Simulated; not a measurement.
# Ta2N: energies, forces and stress near the listed structure

Aim: see how energy, forces, stress and gap of Ta2N answer to swapped elements, distortions that keep the symmetry. Nothing is relaxed unless a step says so.

Program: an electronic-structure code. Level of theory: DFT PBE, scalar-relativistic, plane waves, PAW. These are calculated values, not measurements.

## Step 1: The structure to begin with

Symmetry: P-3m1, No. 164, trigonal system. The conventional cell has a = 3.113 Å, b = 3.113 Å, c = 4.870 Å, α = 90.00°, β = 90.00°, γ = 120.00°. Ta (site symmetry 3m) is surrounded by 3 N at 2.18 Å. N (site symmetry -3m) has 6 Ta at 2.18 Å as nearest neighbours.

As a file:

```xyz
3
Lattice="3.1129 0.0000 0.0000 -1.5564 2.6958 0.0000 0.0000 0.0000 4.8698" Properties=species:S:1:pos:R:3 pbc="T T T"
Ta    1.5564    0.8986    3.6294
Ta    0.0000    1.7972    1.2404
N     0.0000    0.0000    0.0000
```

The structure comes from the Materials Project (structure only).

## Step 2: One element swapped, cell strained: N → Sb, first probe

What differs from the listed cell: Sb takes all sites of N, and lengths are scaled by 1.099 as a first guess of the size; strain xx, yy, zz, yz, xz, xy = +2.7, +2.7, -3.3, +0.0, +0.0, +0.0 %; atoms moved by 0.25 Å root mean square, at most 0.31 Å.

input.yaml reads:

```yaml
crystal:
  lattice:
    - [3.5156348835, 0.0, 0.0]
    - [-1.7578174417, 3.0446291195, 0.0]
    - [0.0, 0.0, 5.1787538542]
  atoms:
    - { symbol: Ta, position: [0.66666667, 0.33333333, 0.6824150339] }
    - { symbol: Ta, position: [0.33333333, 0.66666667, 0.3175849661] }
    - { symbol: Sb, position: [0.0, 0.0, 0.0] }
basis:
  ecutwfc: 420
kpoints:
  mp_grid: { grid: [6, 6, 4] }
hamiltonian:
  xc: pbe
scf:
  occupations: { method: gaussian, width: 0.1 }
output:
  forces: true
  stress: true
  eigenvalues: true
```

The run is started by

```sh
dft run input.yaml --threads 1 --pin off --max-ram 1331MiB --backend cpu --events-out ev --progress --plain --runs-dir out
```

Standard output (excerpt; [...] marks lines left out):

```text
Warning: RAYON_NUM_THREADS=1 ignored (pool sized by the plan → 1); use --threads N
[...]
Pseudopotentials: kind: paw
Pseudopotential: Ta, paw, valence charge 13, recommended cutoff 420 eV (normal), Ta.paw
Pseudopotential: Sb, paw, valence charge 15, recommended cutoff 420 eV (normal), Sb.paw
Functional definition: PBE
[...]
Crystal: 3 atoms, lattice volume = 55.432 Å³
Basis set: ecut = 420 eV, 1079 PW (Γ), exchange–correlation on 48×48×72 points (8 copies of the dense FFT grid, shifted against one another)
Bands: 25, of which v1, the nominal top of the filled ones, is band 21 counted from 1 (20 counted from 0)
Symmetry: 12 space group operations
Space group: P-3m1 (ITA 164), of the structure as read, at distance tolerance 3.8e-5 Å
k-points: 24 of 144
[...]
SCF iter   1: F=—  HF=-26346.596423 eV  |F-HF|=—  |Δ(HF+E_count)|=         —  Δρ=4.10e-3  dr2=8.08e-3  ethr=1.77e-3  ⟨swp⟩=5.8  Hψ=2764  notcnv=0
[...]
SCF iter   6: F=-26346.596075 eV  HF=-26346.596075 eV  |F-HF|=8.77e-9  |Δ(HF+E_count)|=   2.05e-8  Δρ=6.32e-6  dr2=2.77e-8  ethr=2.44e-10  ⟨swp⟩=6.7  Hψ=2594  notcnv=0
[...]
SCF converged after 6 iterations
Free energy (F): -26346.596075 eV
[...]
E sigma→0 (E₀):  -26346.590789 eV
Entropy (-TS):   -0.010571 eV (-3.524 meV/atom)
Fermi energy:    18.861909 eV
[...]
--- Forces (eV/Å), atoms counted from 1 ---
  atom   1  Ta     0.00000000    -0.00000000    -2.59060212
  atom   2  Ta    -0.00000000     0.00000000     2.59060212
  atom   3  Sb     0.00000000    -0.00000000    -0.00000000
[...]
--- Stress (GPa, compression-positive) ---
       23.353299       0.000000      -0.000000
        0.000000      23.353299       0.000000
       -0.000000       0.000000      44.183893
  P = ⅓ Tr σ = 30.2968 GPa (302.968 kbar)
--- Band table (eV; the first three rows and the last of 24) ---
  k-point 0: bands = ["-49.2319", "-49.1234", "-16.1694", "-15.8869", "-15.8869", "-15.5780", "-15.5780", "-15.4967", "-10.6940", "-10.6940", "-10.6381", "-10.6381", "-10.6372", "5.6938", "12.5946", "15.2463", "16.6072", "16.6072", "17.3598", "17.3598", "19.0363", "19.2268", "19.2268", [...]
[...]
```

Run time: 4.7 s. Hardware: 1 thread of an x86-64 CPU, shared host; peak memory 0.35 GiB.

## Step 3: One element swapped, cell strained: N → Sb

Changes to input.yaml since step 2:

```diff
@@ -12,3 +12,3 @@
 kpoints:
-  mp_grid: { grid: [6, 6, 4] }
+  mp_grid: { grid: [15, 15, 8] }
 hamiltonian:
```

The run is started by

```sh
dft run input.yaml --threads 1 --pin off --max-ram 1331MiB --backend cpu --events-out ev --progress --plain --runs-dir out
```

Standard output (excerpt; [...] marks lines left out):

```text
Warning: RAYON_NUM_THREADS=1 ignored (pool sized by the plan → 1); use --threads N
[...]
[... 4 set-up lines as earlier in the session ...]
[...]
Crystal: 3 atoms, lattice volume = 55.432 Å³
Basis set: ecut = 420 eV, 1079 PW (Γ), exchange–correlation on 48×48×72 points (8 copies of the dense FFT grid, shifted against one another)
Bands: 25, of which v1, the nominal top of the filled ones, is band 21 counted from 1 (20 counted from 0)
[... 2 set-up lines as earlier in the session ...]
k-points: 192 of 1800
[...]
SCF iter   1: F=—  HF=-26346.592279 eV  |F-HF|=—  |Δ(HF+E_count)|=         —  Δρ=4.03e-3  dr2=7.58e-3  ethr=1.77e-3  ⟨swp⟩=5.9  Hψ=22299  notcnv=0
[...]
SCF iter   6: F=-26346.592223 eV  HF=-26346.592223 eV  |F-HF|=6.88e-9  |Δ(HF+E_count)|=   4.05e-8  Δρ=6.75e-6  dr2=2.97e-8  ethr=2.44e-10  ⟨swp⟩=6.5  Hψ=20718  notcnv=0
[...]
SCF converged after 6 iterations
Free energy (F): -26346.592223 eV
[...]
E sigma→0 (E₀):  -26346.588387 eV
Entropy (-TS):   -0.007670 eV (-2.557 meV/atom)
Fermi energy:    18.796832 eV
[...]
--- Forces (eV/Å), atoms counted from 1 ---
  atom   1  Ta     0.00000000    -0.00000000    -2.65856843
  atom   2  Ta    -0.00000000     0.00000000     2.65856843
  atom   3  Sb     0.00000000    -0.00000000    -0.00000000
[...]
--- Stress (GPa, compression-positive) ---
       23.577990       0.000000      -0.000000
        0.000000      23.577990       0.000000
       -0.000000       0.000000      43.618285
  P = ⅓ Tr σ = 30.2581 GPa (302.581 kbar)
--- Band table (eV; the first three rows and the last of 192) ---
[... band rows left out ...]
[...]
```

It took 25 s on 1 thread of an x86-64 CPU, shared host; peak memory 0.5 GiB.

## Step 4: A change within the space group

What differs from the listed cell: strain xx, yy, zz, yz, xz, xy = +4.9, +4.9, -1.1, +0.0, +0.0, +0.0 %; atoms moved by 0.15 Å root mean square, at most 0.18 Å.

input.yaml reads:

```yaml
crystal:
  lattice:
    - [3.2665434786, 0.0, 0.0]
    - [-1.6332717393, 2.8289096349, 0.0]
    - [0.0, 0.0, 4.8180745902]
  atoms:
    - { symbol: Ta, position: [0.66666667, 0.33333333, 0.7830133796] }
    - { symbol: Ta, position: [0.33333333, 0.66666667, 0.2169866204] }
    - { symbol: "N", position: [0.0, 0.0, 0.0] }
basis:
  ecutwfc: 420
kpoints:
  mp_grid: { grid: [15, 15, 10] }
hamiltonian:
  xc: pbe
scf:
  occupations: { method: gaussian, width: 0.1 }
output:
  forces: true
  stress: true
  eigenvalues: true
  populations: true
```

The run is started by

```sh
dft run input.yaml --threads 1 --pin off --max-ram 1331MiB --backend cpu --events-out ev --progress --plain --runs-dir out
```

Standard output (excerpt; [...] marks lines left out):

```text
Warning: RAYON_NUM_THREADS=1 ignored (pool sized by the plan → 1); use --threads N
[...]
[... 2 set-up lines as earlier in the session ...]
Pseudopotential: N, paw, valence charge 5, recommended cutoff 420 eV (normal), N.paw
[... 1 set-up line as earlier in the session ...]
[...]
Crystal: 3 atoms, lattice volume = 44.523 Å³
Basis set: ecut = 420 eV, 893 PW (Γ), exchange–correlation on 48×48×72 points (8 copies of the dense FFT grid, shifted against one another)
Bands: 20, of which v1, the nominal top of the filled ones, is band 16 counted from 1 (15 counted from 0)
[... 1 set-up line as earlier in the session ...]
Space group: P-3m1 (ITA 164), of the structure as read, at distance tolerance 3.5e-5 Å
k-points: 238 of 2250
[...]
SCF iter   1: F=—  HF=-20250.204596 eV  |F-HF|=—  |Δ(HF+E_count)|=         —  Δρ=7.60e-3  dr2=2.22e-2  ethr=1.77e-3  ⟨swp⟩=5.3  Hψ=22052  notcnv=0
[...]
Free energy (F): -20250.201546 eV
[...]
E sigma→0 (E₀):  -20250.198444 eV
Entropy (-TS):   -0.006202 eV (-2.067 meV/atom)
Fermi energy:    17.514277 eV
[...]
--- Forces (eV/Å), atoms counted from 1 ---
  atom   1  Ta     0.00000000     0.00000000    -3.01834161
  atom   2  Ta    -0.00000000    -0.00000000     3.01834161
  atom   3  N      0.00000000     0.00000000     0.00000000
[...]
--- Stress (GPa, compression-positive) ---
       -7.993095       0.000000       0.000000
       -0.000000      -7.993095      -0.000000
        0.000000      -0.000000      -3.851603
  P = ⅓ Tr σ = -6.6126 GPa (-66.126 kbar)
--- Band table (eV; the first three rows and the last of 238) ---
  k-point 0: bands = ["-50.9859", "-50.8765", "-17.9682", "-17.4504", "-17.4504", "-17.2468", "-17.2468", "-16.9955", "0.3048", "9.4113", "10.5676", "10.5676", "13.1218", "16.4751", "16.4751", "18.4514", "18.4514", "18.5508", "18.5961", "20.0974"]
[...]
--- Löwdin populations: 3 sites ---
  site symbol       q [e]
     0     Ta     12.5765
     1     Ta     12.5765
     2      N      5.6264
  spilling = 0.007116 (of n_electrons = 31.000000)
```

Run time: 26 s. Hardware: 1 thread of an x86-64 CPU, shared host; peak memory 0.45 GiB.

Per atom:

| atom | Löwdin electrons |
| --- | --- |
| Ta1 | 12.58 |
| Ta2 | 12.58 |
| N3 | 5.63 |

The Löwdin counts miss 0.22 of the 31 electrons, which the atomic orbitals do not span, so they are no charges.

## Step 5: One element swapped, cell strained: N → Sb, first probe

What differs from the listed cell: Sb takes all sites of N, and lengths are scaled by 1.099 as a first guess of the size; strain xx, yy, zz, yz, xz, xy = -2.8, -2.8, -2.8, +0.0, +0.0, +0.0 %.

input.yaml reads:

```yaml
crystal:
  lattice:
    - [3.3269526687, 0.0, 0.0]
    - [-1.6634763343, 2.8812255282, 0.0]
    - [0.0, 0.0, 5.2047707487]
  atoms:
    - { symbol: Ta, position: [0.66666667, 0.33333333, 0.745289] }
    - { symbol: Ta, position: [0.33333333, 0.66666667, 0.254711] }
    - { symbol: Sb, position: [0.0, 0.0, 0.0] }
basis:
  ecutwfc: 420
kpoints:
  mp_grid: { grid: [6, 6, 4] }
hamiltonian:
  xc: pbe
scf:
  occupations: { method: gaussian, width: 0.1 }
output:
  forces: true
  stress: true
  eigenvalues: true
```

The run is started by

```sh
dft run input.yaml --threads 1 --pin off --max-ram 1331MiB --backend cpu --events-out ev --progress --plain --runs-dir out
```

Standard output (excerpt; [...] marks lines left out):

```text
Warning: RAYON_NUM_THREADS=1 ignored (pool sized by the plan → 1); use --threads N
[...]
[... 4 set-up lines as earlier in the session ...]
[...]
Crystal: 3 atoms, lattice volume = 49.891 Å³
Basis set: ecut = 420 eV, 977 PW (Γ), exchange–correlation on 48×48×72 points (8 copies of the dense FFT grid, shifted against one another)
Bands: 25, of which v1, the nominal top of the filled ones, is band 21 counted from 1 (20 counted from 0)
[... 1 set-up line as earlier in the session ...]
Space group: P-3m1 (ITA 164), of the structure as read, at distance tolerance 3.7e-5 Å
k-points: 24 of 144
[...]
SCF iter   1: F=—  HF=-26340.050227 eV  |F-HF|=—  |Δ(HF+E_count)|=         —  Δρ=6.84e-3  dr2=4.11e-2  ethr=1.77e-3  ⟨swp⟩=5.9  Hψ=2820  notcnv=0
[...]
SCF iter   6: F=-26340.043650 eV  HF=-26340.043650 eV  |F-HF|=1.11e-9  |Δ(HF+E_count)|=   5.98e-8  Δρ=7.83e-6  dr2=2.53e-8  ethr=2.44e-10  ⟨swp⟩=7.9  Hψ=2644  notcnv=0
[...]
SCF converged after 6 iterations
Free energy (F): -26340.043650 eV
[...]
E sigma→0 (E₀):  -26340.040806 eV
Entropy (-TS):   -0.005687 eV (-1.896 meV/atom)
Fermi energy:    20.973010 eV
[...]
--- Forces (eV/Å), atoms counted from 1 ---
  atom   1  Ta     0.00000000     0.00000000   -12.09053199
  atom   2  Ta    -0.00000000    -0.00000000    12.09053199
  atom   3  Sb    -0.00000000     0.00000000    -0.00000000
[...]
--- Stress (GPa, compression-positive) ---
      105.809669       0.000000      -0.000000
        0.000000     105.809669      -0.000000
       -0.000000      -0.000000      88.843780
  P = ⅓ Tr σ = 100.1544 GPa (1001.544 kbar)
--- Band table (eV; the first three rows and the last of 24) ---
[... band rows left out ...]
[...]
```

Run time: 4.5 s. Hardware: 1 thread of an x86-64 CPU, shared host; peak memory 0.35 GiB.

## Step 6: Substitution of an element, cell strained: N → Sb

Changes to input.yaml since step 5:

```diff
@@ -12,3 +12,3 @@
 kpoints:
-  mp_grid: { grid: [6, 6, 4] }
+  mp_grid: { grid: [15, 15, 8] }
 hamiltonian:
```

The run is started by

```sh
dft run input.yaml --threads 1 --pin off --max-ram 1331MiB --backend cpu --events-out ev --progress --plain --runs-dir out
```

Standard output (excerpt; [...] marks lines left out):

```text
Warning: RAYON_NUM_THREADS=1 ignored (pool sized by the plan → 1); use --threads N
[...]
[... 4 set-up lines as earlier in the session ...]
[...]
Crystal: 3 atoms, lattice volume = 49.891 Å³
Basis set: ecut = 420 eV, 977 PW (Γ), exchange–correlation on 48×48×72 points (8 copies of the dense FFT grid, shifted against one another)
Bands: 25, of which v1, the nominal top of the filled ones, is band 21 counted from 1 (20 counted from 0)
[... 2 set-up lines as earlier in the session ...]
k-points: 192 of 1800
[...]
SCF iter   1: F=—  HF=-26340.022840 eV  |F-HF|=—  |Δ(HF+E_count)|=         —  Δρ=6.75e-3  dr2=3.88e-2  ethr=1.77e-3  ⟨swp⟩=5.8  Hψ=22680  notcnv=0
[...]
SCF iter   6: F=-26340.016963 eV  HF=-26340.016963 eV  |F-HF|=2.58e-8  |Δ(HF+E_count)|=   4.10e-7  Δρ=1.13e-5  dr2=7.06e-8  ethr=2.44e-10  ⟨swp⟩=6.4  Hψ=23978  notcnv=0
[...]
SCF converged after 6 iterations
Free energy (F): -26340.016963 eV
[...]
E sigma→0 (E₀):  -26340.013279 eV
Entropy (-TS):   -0.007369 eV (-2.456 meV/atom)
Fermi energy:    20.866117 eV
[...]
--- Forces (eV/Å), atoms counted from 1 ---
  atom   1  Ta     0.00000000     0.00000000   -12.11127422
  atom   2  Ta    -0.00000000    -0.00000000    12.11127422
  atom   3  Sb    -0.00000000    -0.00000000    -0.00000000
[...]
--- Stress (GPa, compression-positive) ---
      106.591308       0.000000      -0.000000
       -0.000000     106.591308      -0.000000
       -0.000000      -0.000000      87.526803
  P = ⅓ Tr σ = 100.2365 GPa (1002.365 kbar)
--- Band table (eV; the first three rows and the last of 192) ---
[... band rows left out ...]
[...]
```

Wall time 22 s (1 thread of an x86-64 CPU, shared host); peak memory 0.48 GiB.

## Step 7: All points side by side

```
step                                               case  energy (meV/atom)  pressure (GPa)  largest force (eV/Å)  gap on the mesh (eV)
   3         one element swapped, cell strained: N → Sb                n/a            30.3                  2.66                  0.00
   4                    a change within the space group               +0.0            -6.6                  3.02                  0.00
   6  substitution of an element, cell strained: N → Sb                n/a           100.2                 12.11                  0.00
```

Energies are counted from step 4, with the smearing taken to zero. Other atoms or functionals have another zero of energy (n/a). A gap of 0.00 means none on the mesh at this level.

**Reading.** The runs treat Sb, Ta without spin-orbit coupling. Spin polarisation is off in the runs that give these values; a magnetic solution could lie lower.
